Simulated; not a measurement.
# C on Ru (Ruthenium) (001)

This session takes Ru (Ruthenium) and sets out to find where and how strongly C adsorbs.

Program: an electronic-structure code. Level of theory: DFT PBE+D3(BJ), scalar-relativistic, plane waves, PAW. These are calculated values, not measurements.

2 further runs of the same task are left out: 2 set aside as unsound or not needed.

## (1) Starting point

Symmetry: P-6m2, No. 187, hexagonal system. Conventional cell: a = 2.698 Å, b = 2.698 Å, c = 21.266 Å, α = 90.00°, β = 90.00°, γ = 120.00°. Around Ru (site symmetry 3m) lie 9 Ru at 2.59 to 2.70 Å. Ru (site symmetry -6m2) is surrounded by 12 Ru at 2.59 to 2.70 Å.

Structure file:

```cif
data_structure
_symmetry_space_group_name_H-M 'P 1'
_symmetry_Int_Tables_number 1
_cell_length_a 5.3952
_cell_length_b 5.3952
_cell_length_c 21.2658
_cell_angle_alpha 90.000
_cell_angle_beta 90.000
_cell_angle_gamma 120.000
_cell_volume 536.08
loop_
_atom_site_label
_atom_site_type_symbol
_atom_site_fract_x
_atom_site_fract_y
_atom_site_fract_z
_atom_site_occupancy
Ru1 Ru 0.16667 0.33333 0.39970 1
Ru2 Ru 0.16667 0.83333 0.39970 1
Ru3 Ru 0.66667 0.33333 0.39970 1
Ru4 Ru 0.66667 0.83333 0.39970 1
Ru5 Ru 0.33333 0.16667 0.49708 1
Ru6 Ru 0.33333 0.66667 0.49708 1
Ru7 Ru 0.83333 0.16667 0.49708 1
Ru8 Ru 0.83333 0.66667 0.49708 1
Ru9 Ru 0.16667 0.33333 0.59446 1
Ru10 Ru 0.16667 0.83333 0.59446 1
Ru11 Ru 0.66667 0.33333 0.59446 1
Ru12 Ru 0.66667 0.83333 0.59446 1
```

Planes are indexed in the bulk's conventional cell (P6_3/mmc (No. 194)), a = 2.698 Å, b = 2.698 Å, c = 4.266 Å, α = 90.00°, β = 90.00°, γ = 120.00°.


## (2) Start: C, top (Ru)

Contents of input.yaml:

```yaml
crystal:
  lattice:
    - [5.3951895544, 0.0, 0.0]
    - [-2.6975947772, 4.6723712124, 0.0]
    - [0.0, 0.0, 23.2658179922]
  atoms:
    - { symbol: Ru, position: [0.1666666667, 0.3333333333, 0.3653428391] }
    - { symbol: Ru, position: [0.1666666667, 0.8333333333, 0.3653428391] }
    - { symbol: Ru, position: [0.6666666667, 0.3333333333, 0.3653428391] }
    - { symbol: Ru, position: [0.6666666667, 0.8333333333, 0.3653428391] }
    - { symbol: Ru, position: [0.3333333333, 0.1666666667, 0.4543494253] }
    - { symbol: Ru, position: [0.3333333333, 0.6666666667, 0.4543494253] }
    - { symbol: Ru, position: [0.8333333333, 0.1666666667, 0.4543494253] }
    - { symbol: Ru, position: [0.8333333333, 0.6666666667, 0.4543494253] }
    - { symbol: Ru, position: [0.1666666667, 0.3333333333, 0.543356161] }
    - { symbol: Ru, position: [0.1666666667, 0.8333333333, 0.543356161] }
    - { symbol: Ru, position: [0.6666666667, 0.3333333333, 0.543356161] }
    - { symbol: Ru, position: [0.6666666667, 0.8333333333, 0.543356161] }
    - { symbol: C, position: [0.6666666667, 0.8333333333, 0.6387751142] }
basis:
  ecutwfc: 420
kpoints:
  mp_grid: { grid: [6, 6, 1] }
hamiltonian:
  xc: pbe
  dispersion: d3bj
scf:
  occupations: { method: gaussian, width: 0.1 }
output:
  forces: true
  eigenvalues: true
  write_density: true
  write_potential: true
  elf: true
  volumetric_format: npy
relax:
  adjacent_minimum: "off"
  f_tol: 0.03
  max_steps: 70
  constraints: [{ sites: [0, 1, 2, 3] }]
efield:
  axis: 3
  dipole_correction: true
```

On the command line:

```
> dft run input.yaml --threads 2 --pin off --max-ram 5120MiB --backend cpu --events-out ev --progress --plain --runs-dir out
```

What it wrote:

```text
Warning: RAYON_NUM_THREADS=2 ignored (pool sized by the plan → 2); use --threads N
Engine: dft, x86_64-unknown-linux-gnu
Pseudopotentials: kind: paw
Pseudopotential: Ru, paw, valence charge 16, recommended cutoff 420 eV (normal), Ru.paw
Pseudopotential: C, paw, valence charge 4, recommended cutoff 420 eV (normal), C.paw
Functional definition: PBE
  parameter kappa = 0.804
  parameter beta = 0.06672455060314922
  exchange = pbe_x(kappa = kappa, mu = beta*pi^2/3)
  correlation = pbe_c(beta = beta)
Crystal: 13 atoms, lattice volume = 586.492 Å³
Basis set: ecut = 420 eV, 11351 PW (Γ), exchange–correlation on 80×80×320 points (8 copies of the dense FFT grid, shifted against one another)
Bands: 118, of which v1, the nominal top of the filled ones, is band 98 counted from 1 (97 counted from 0)
Symmetry: 6 space group operations
Space group: P3m1 (ITA 156), of the structure as read, at distance tolerance 8.4e-5 Å
k-points: 7 of 36 (time reversal used)
Non-local potential: Ru, projectors of the file, l = 0: 3, l = 1: 2, l = 2: 2, l = 3: 1
Non-local potential: C, projectors of the file, l = 0: 2, l = 1: 2, l = 2: 1
PAW form: soft (Blöchl's): semilocal exchange-correlation on the pseudo side does not see the compensation charge
PAW one-centre angular grid: Ru, 590 points (default); XC on 64 Gauss nodes
PAW one-centre angular grid: C, 110 points (default); XC on 64 Gauss nodes
Initial density: superposition of atomic densities (neutral atoms: chi_scale 0, normalization atom), corrected by the library's trained network
Initial wavefunctions: pseudopotential atomic-orbital guess
Functional: x = pbe(κ = 0.804, μ = 0.2195149727645171), c = pbe(β = 0.06672455060314922)
SCF iter   1: F=—  HF=-70787.934730 eV  |F-HF|=—  |Δ(HF+E_count)|=         —  Δρ=8.85e-3  dr2=1.27e0  ethr=1.77e-3  p=-0.157 e·Å  D=-4.85e-2 V/Å  ΔV_dip=1.13 eV  dr2_dipole=8.53e-2  V_vac-E_F(+/−)=5.72/4.59 eV  ⟨swp⟩=8.9  Hψ=3685  notcnv=0
efield: sawtooth ramp at fractional position 0.9521 (placed from the atoms, in the widest stretch of the axis that holds none; the zero of the levels goes with the place), width 0.1000; the density the first Hamiltonian is built on has a dipole p = -0.157 e·Å; the dipole correction subtracts the counter field D = -4.85e-2 V/Å, which shifts the + side's vacuum level by +1.13 eV against the − side's; the planar-averaged density in the ramp window peaks in size at 1.9e-5 e/Å³
preconditioner: auto → LDOS  [metal: Δε(μ)=0.057 eV  Ē_g=4.327 eV  σ=0.100 eV  W_gap=0.30  n_scr=94 (ndim 8)  ℏωp=15.3 eV  f_vac=0.633  D(μ)=13.54/eV (n_scr^D=80)  β→1.0]
SCF iter   2: F=—  HF=-70787.910897 eV  |F-HF|=—  |Δ(HF+E_count)|=   2.38e-2  Δρ=6.23e-3  dr2=4.48e-1  ethr=6.46e-4  p=-0.144 e·Å  D=-4.44e-2 V/Å  ΔV_dip=1.03 eV  dr2_dipole=3.47e-3  V_vac-E_F(+/−)=5.91/4.87 eV  ⟨swp⟩=2.7  Hψ=1296  notcnv=0  defer=65
SCF iter   3: F=—  HF=-70787.878052 eV  |F-HF|=—  |Δ(HF+E_count)|=   3.28e-2  Δρ=2.18e-3  dr2=7.64e-2  ethr=2.29e-4  p=-0.144 e·Å  D=-4.43e-2 V/Å  ΔV_dip=1.03 eV  dr2_dipole=4.36e-3  V_vac-E_F(+/−)=5.94/4.91 eV  ⟨swp⟩=2.0  Hψ=1128  notcnv=0  defer=65
SCF iter   4: F=—  HF=-70787.875464 eV  |F-HF|=—  |Δ(HF+E_count)|=   2.59e-3  Δρ=9.64e-4  dr2=1.87e-2  ethr=3.90e-5  p=-0.139 e·Å  D=-4.30e-2 V/Å  ΔV_dip=1.00 eV  dr2_dipole=1.73e-3  V_vac-E_F(+/−)=5.97/4.97 eV  ⟨swp⟩=2.1  Hψ=1054  notcnv=0  defer=65
SCF iter   5: F=—  HF=-70787.875032 eV  |F-HF|=—  |Δ(HF+E_count)|=   4.32e-4  Δρ=3.20e-4  dr2=2.17e-3  ethr=9.53e-6  p=-0.137 e·Å  D=-4.23e-2 V/Å  ΔV_dip=0.98 eV  dr2_dipole=3.78e-4  V_vac-E_F(+/−)=6.00/5.01 eV  ⟨swp⟩=1.7  Hψ=1032  notcnv=0  defer=21
SCF iter   6: F=—  HF=-70787.875048 eV  |F-HF|=—  |Δ(HF+E_count)|=   1.62e-5  Δρ=1.17e-4  dr2=1.09e-4  ethr=1.11e-6  p=-0.136 e·Å  D=-4.18e-2 V/Å  ΔV_dip=0.97 eV  dr2_dipole=1.48e-5  V_vac-E_F(+/−)=6.01/5.03 eV  ⟨swp⟩=2.0  Hψ=1047  notcnv=0  defer=21
SCF iter   7: F=—  HF=-70787.875076 eV  |F-HF|=—  |Δ(HF+E_count)|=   2.79e-5  Δρ=3.63e-5  dr2=2.38e-5  ethr=5.58e-8  p=-0.135 e·Å  D=-4.17e-2 V/Å  ΔV_dip=0.97 eV  dr2_dipole=4.87e-6  V_vac-E_F(+/−)=6.01/5.04 eV  ⟨swp⟩=2.4  Hψ=1257  notcnv=0  defer=21
SCF iter   8: F=-70787.875079 eV  HF=-70787.875079 eV  |F-HF|=2.44e-7  |Δ(HF+E_count)|=   3.13e-6  Δρ=1.15e-5  dr2=1.69e-6  ethr=1.15e-8  p=-0.135 e·Å  D=-4.16e-2 V/Å  ΔV_dip=0.97 eV  dr2_dipole=1.41e-7  V_vac-E_F(+/−)=6.01/5.04 eV  ⟨swp⟩=21.4  Hψ=8307  notcnv=0
SCF 1 converged in 8 iterations: F = -70787.875079 eV  dr2 = 1.69e-6
relax step   1: F+E_penalty+E_count = -70787.87507937 eV  Δ(F+E_penalty+E_count) = +0.000e0 eV  max|allowed force component| = 4.593e0 eV/Å  Δτ_max = 0.0000 Å  (8 SCF iters, dr2 threshold 2.25e-5 eV, accepted)
[... from here on, the SCF cycles and remarks between the steps are left out ...]
relax step   2: F+E_penalty+E_count = -70789.20576386 eV  Δ(F+E_penalty+E_count) = -1.331e0 eV  max|allowed force component| = 3.997e0 eV/Å  Δτ_max = 0.1947 Å  (7 SCF iters, dr2 threshold 1.00e-4 eV, accepted)
relax step   3: F+E_penalty+E_count = -70789.16998329 eV  Δ(F+E_penalty+E_count) = +3.578e-2 eV  max|allowed force component| = 8.758e0 eV/Å  Δτ_max = 0.1949 Å  (7 SCF iters, dr2 threshold 1.00e-4 eV, rejected (line search))
relax step   4: F+E_penalty+E_count = -70789.60094408 eV  Δ(F+E_penalty+E_count) = -3.952e-1 eV  max|allowed force component| = 2.816e0 eV/Å  Δτ_max = 0.0975 Å  (10 SCF iters, accepted)
relax step   5: F+E_penalty+E_count = -70789.73834657 eV  Δ(F+E_penalty+E_count) = -1.374e-1 eV  max|allowed force component| = 1.869e0 eV/Å  Δτ_max = 0.0974 Å  (6 SCF iters, dr2 threshold 1.00e-4 eV, accepted)
relax step   6: F+E_penalty+E_count = -70789.78932978 eV  Δ(F+E_penalty+E_count) = -5.098e-2 eV  max|allowed force component| = 2.541e-2 eV/Å  Δτ_max = 0.0542 Å  (5 SCF iters, dr2 threshold 1.00e-4 eV, accepted)
relax step   7: F+E_penalty+E_count = -70789.78934462 eV  Δ(F+E_penalty+E_count) = -1.483e-5 eV  max|allowed force component| = 2.563e-2 eV/Å  Δτ_max = 0.0000 Å  (5 SCF iters, accepted)
WARN: The output density's exchange-correlation potential varies sharply where the density is thin. Do not read a vacuum level from v_tot or v_xc, or from such a field of the output density. On a cell that repeats whose density bears no net charge and no dipole along the vacuum's axis use v_es (v_loc + v_h of the components); under efield.dipole_correction with no amplitude use v_es + v_field, which holds any external_charges[].barrier, or the levels of the report's work_function block, which leave it out; under a non-zero efield.amplitude the vacuum is tilted and has no level; on a cell that repeats and bears such a dipole with no correction it is tilted too, and efield.dipole_correction with no amplitude gives each side of its ramp a level where efield: is served; in a cell that repeats whose density bears a net charge (total_charge, or a fill off its count) it is curved and has none; of a slab under crystal.periodic whose density bears no net charge use v_es, which has a level on each side, short of where the two are joined; of another it falls or rises all the way out and has none; of a slab beside external_charges read slab_vacuum_level instead, which it has where they leave it neutral. The grid or the basis barely resolves most such structure, and the values can differ between equally converged runs; as a rule a tighter scf.convergence.dr2_threshold does not remove it. Where the density itself ripples (under the LDA too) a higher basis.ecutwfc lessens it. The files hold the spikes' plane waves up to the density's cutoff. Files: v_tot_of_output_density and the like, and their columns of v_z.tsv (output.write_potential); v_xc_of_output_density and the like, and their columns of v_comp_z.tsv (output.write_potential_components). Measured: with its Gaussian average of σ = 0.25 Å subtracted twice, the exchange-correlation potential is over 0.1 eV at 12 of the grid points where the equally averaged density (valence and model cores) is under 1e-3 e/Å³, and 0.103 eV at the most among them, at an averaged density of 7.0e-4 e/Å³. The input density's (outcome.potential() and, of a run that writes arrays, v_tot and v_xc) is over 0.1 eV, so measured, at 6 points of its own thin density, 0.104 eV at the most. See output.write_potential in the manual, Limitations
SCF converged after 5 iterations
Free energy (F): -70789.789345 eV
Harris-Foulkes:  -70789.789345 eV  (|F-HF|=1.52e-8)
Internal energy: -70789.716353 eV  (E = F + TS)
E sigma→0 (E₀):  -70789.752849 eV
Entropy (-TS):   -0.072991 eV (-5.615 meV/atom)
Fermi energy:    2.909341 eV
Dipole field:    D = -0.039761 V/Å  (p = -0.128873 e·Å, saw-weighted, corrected)
Work function:   Φ+ = 5.8554 eV   Φ− = 4.9303 eV
Levels:          The Fermi level and band energies are counted from a zero that moves with the ramp; work functions are not
--- Per-component energies (eV) ---
  E_band       = -4594.170986
  E_kinetic    = 6245.742519
  E_local      = -298456.866829  (includes V_loc(G=0)·N_el)
  E_nonlocal   = 4153.510371
  E_hartree    = 144528.063401
  E_xc         = -2323.376213
  E_vxc        = -2914.417547  (∫ρ·V_xc dr)
  E_paw        = -41629.989841  (= ΣΔE_a)
  E_vpaw       = -2670.412020  (= ΣTr[D̂ρ^β])
  E_aug_tail   = -0.002188  (compensation charges beyond the density's cutoff)
  E_efield     = 0.002562  (sawtooth field / dipole correction)
  E_vefield    = -7.851213  (∫n·V_field dr)
  E_ewald      = 116698.374278
  E_disp       = -5.174415  (pairwise vdW)
  E_smearing   = -0.072991  (= −TS)
  E_closure    = -0.000000  (closes the sum)
  Σ components = -70789.789345   (vs F -70789.789345, Δ=0.00e0)
--- Forces (eV/Å), atoms counted from 1 ---
  atom   1  Ru    -0.01825962     0.01054220    -0.02117749
  atom   2  Ru     0.00000000    -0.02108440    -0.02117749
  atom   3  Ru     0.01825962     0.01054220    -0.02117749
  atom   4  Ru    -0.00000000     0.00000000     0.14058759
  atom   5  Ru    -0.00000000    -0.00000000    -0.01389905
  atom   6  Ru     0.00001124     0.00000649     0.00297441
  atom   7  Ru     0.00000000    -0.00001298     0.00297441
  atom   8  Ru    -0.00001124     0.00000649     0.00297441
  atom   9  Ru    -0.00480789     0.00277584    -0.01564340
  atom  10  Ru    -0.00000000    -0.00555167    -0.01564340
  atom  11  Ru     0.00480789     0.00277584    -0.01564340
  atom  12  Ru     0.00000000    -0.00000000    -0.02562823
  atom  13  C     -0.00000000     0.00000000     0.00044408
  max |Σ_I F_I| component: 3.51e-5 eV/Å
--- Band table (eV; the first three rows and the last of 7) ---
  k-point 0: bands = ["-70.5743", "-70.3897", "-70.3140", "-70.3140", "-70.0471", "-69.9628", "-69.8674", "-69.8674", "-69.8662", "-69.8433", "-69.7986", "-69.7986", "-40.9296", "-40.9296", "-40.8663", "-40.8040", "-40.6666", "-40.5939", "-40.5939", "-40.4316", "-40.2653", "-40.2652", "-40.2652", "-40.2343", "-40.2343", "-40.2183", "-40.0932", "-40.0910", "-40.0910", "-40.0012", "-40.0012", "-39.9371", "-39.8307", "-39.8307", "-39.8129", "-39.7605", "-39.7605", "-39.7073", "-39.7073", "-39.6868", "-39.6828", "-39.6828", "-39.6778", "-39.6095", "-39.5142", "-39.5142", "-39.4970", "-39.4970", "-6.3945", "-4.3805", "-3.3379", "-3.3379", "-3.3079", "-3.1575", "-3.0348", "-3.0348", "-3.0002", "-2.8127", "-2.6902", "-2.5834", "-2.5834", "-1.7743", "-1.7743", "-1.7689", "-1.2998", "-1.2998", "-1.1118", "-0.4195", "-0.4195", "-0.2117", "-0.0758", "-0.0758", "0.1723", "0.1723", "0.1862", "0.2199", "0.3695", "0.3695", "0.5979", "0.9318", "0.9318", "0.9452", "1.4158", "1.4158", "1.4823", "1.4823", "2.1204", "2.1204", "2.2112", "2.4538", "2.4538", "2.4994", "2.7637", "2.9085", "3.1606", "3.1606", "3.3260", "3.3260", "3.8802", "3.8802", "4.0387", "4.0387", "4.1240", "4.2103", "4.2103", "4.2200", "4.2830", "4.6462", "4.6462", "4.7290", "4.7290", "4.8292", "4.8292", "4.8302", "4.8652", "5.3969", "5.9474", "5.9474"]
[... 3 lines left out ...]
--- Relaxed structure (7 steps of the walk, 6 accepted, 0 SCFs on fresh bases) ---
  F+E_penalty+E_count = -70789.78934462 eV   max|allowed force component| = 2.563e-2 eV/Å
  atoms:
    - { symbol: Ru, position: [0.16666666666666663, 0.33333333333333315, 0.3653428390999999] }
    - { symbol: Ru, position: [0.16666666666666666, 0.8333333333333331, 0.3653428390999999] }
    - { symbol: Ru, position: [0.6666666666666665, 0.33333333333333315, 0.3653428390999999] }
    - { symbol: Ru, position: [0.6666666666666665, 0.8333333333333331, 0.3653428390999999] }
    - { symbol: Ru, position: [0.33333333333333337, 0.16666666666666657, 0.4540691702591569] }
    - { symbol: Ru, position: [0.3351089864811993, 0.6675544932405996, 0.4537670951643581] }
    - { symbol: Ru, position: [0.8324455067594003, 0.16489101351880076, 0.4537670951643581] }
    - { symbol: Ru, position: [0.8324455067594003, 0.6675544932405996, 0.4537670951643581] }
    - { symbol: Ru, position: [0.16820572380729143, 0.3317942761927083, 0.5429366704524946] }
    - { symbol: Ru, position: [0.1682057238072915, 0.8364114476145829, 0.5429366704524946] }
    - { symbol: Ru, position: [0.6635885523854168, 0.3317942761927083, 0.5429366704524946] }
    - { symbol: Ru, position: [0.6666666666666665, 0.8333333333333331, 0.5565685365083021] }
    - { symbol: C, position: [0.6666666666666665, 0.8333333333333331, 0.6292599767881283] }
```

Run time: 4.8 min. Hardware: 2 threads of AMD EPYC (Zen 3), shared host; peak memory 1.2 GiB.

Relaxation path:

```csv
step,energy from step 1 (eV/cell),largest force component (eV/Å)
1,0.0000,4.5932
2,-1.3307,3.9970
3,-1.2949,8.7581
4,-1.7259,2.8163
5,-1.8633,1.8693
6,-1.9143,0.0254
7,-1.9143,0.0256
```

Step 1 is the start. Step 3 was tried and not accepted.

A dipole layer in the vacuum cancels the field that periodic copies would set up if the slab's two faces differ.

Atoms 1, 2, 3, 4, counted from 1, stay fixed.

This gives work function 5.86 eV (top face), 4.93 eV (bottom face); dipole along +c -0.129 e·Å per cell.

Density in a lattice plane of the grid's cell (edges 5.40 and 23.27 Å, at 0.833 of the third edge), which holds Ru and C.

Values in e/Å³, 12 rows by 6 columns:
```
0.00 0.00 0.00 0.00 0.00 0.00
0.00 0.00 0.00 0.00 0.00 0.00
0.00 0.00 0.00 0.00 0.00 0.00
0.01 0.00 0.01 0.10 0.46 0.10
0.21 0.81 0.21 0.52 4.45 0.52
0.38 0.80 0.38 0.27 0.27 0.27
0.41 0.46 0.41 0.41 0.47 0.42
0.34 2.29 0.34 0.35 2.38 0.35
0.00 0.00 0.00 0.00 0.00 0.00
0.00 0.00 0.00 0.00 0.00 0.00
0.00 0.00 0.00 0.00 0.00 0.00
0.00 0.00 0.00 0.00 0.00 0.00
```
Columns run along the first of these edges and rows up along the second, over one cell in 6 and 12 even steps from the bottom left corner. Atoms in the plane (fractional): Ru at (0.17, 0.37), Ru at (0.67, 0.37), Ru at (0.17, 0.54), Ru at (0.67, 0.56), C at (0.67, 0.63).

ELF in the same plane.

Ten even steps from ' ' (0.00) to '@' (0.94):
```
            
            
            
            
        ..  
      **@@**
      %%@@%%
..  ..==**==
--==--------
------::..::
--::==----==
::==::::==::
--**----**--
..  ........
            
            
            
            
            
            
```
Columns run along the first of these edges and rows up along the second, over one cell in 6 and 20 even steps from the bottom left corner. Atoms in the plane (fractional): Ru at (0.17, 0.37), Ru at (0.67, 0.37), Ru at (0.17, 0.54), Ru at (0.67, 0.56), C at (0.67, 0.63).

Both are smooth fields of the valence electrons: close to the nuclei they are not physical.

Maxima of ELF outside the ion cores: 0.97 beside C, off the lines to its neighbours, 0.9 Å from C; 0.76 in the shell around C, 0.5 Å from C.

(Continued in part 2 of 4.)
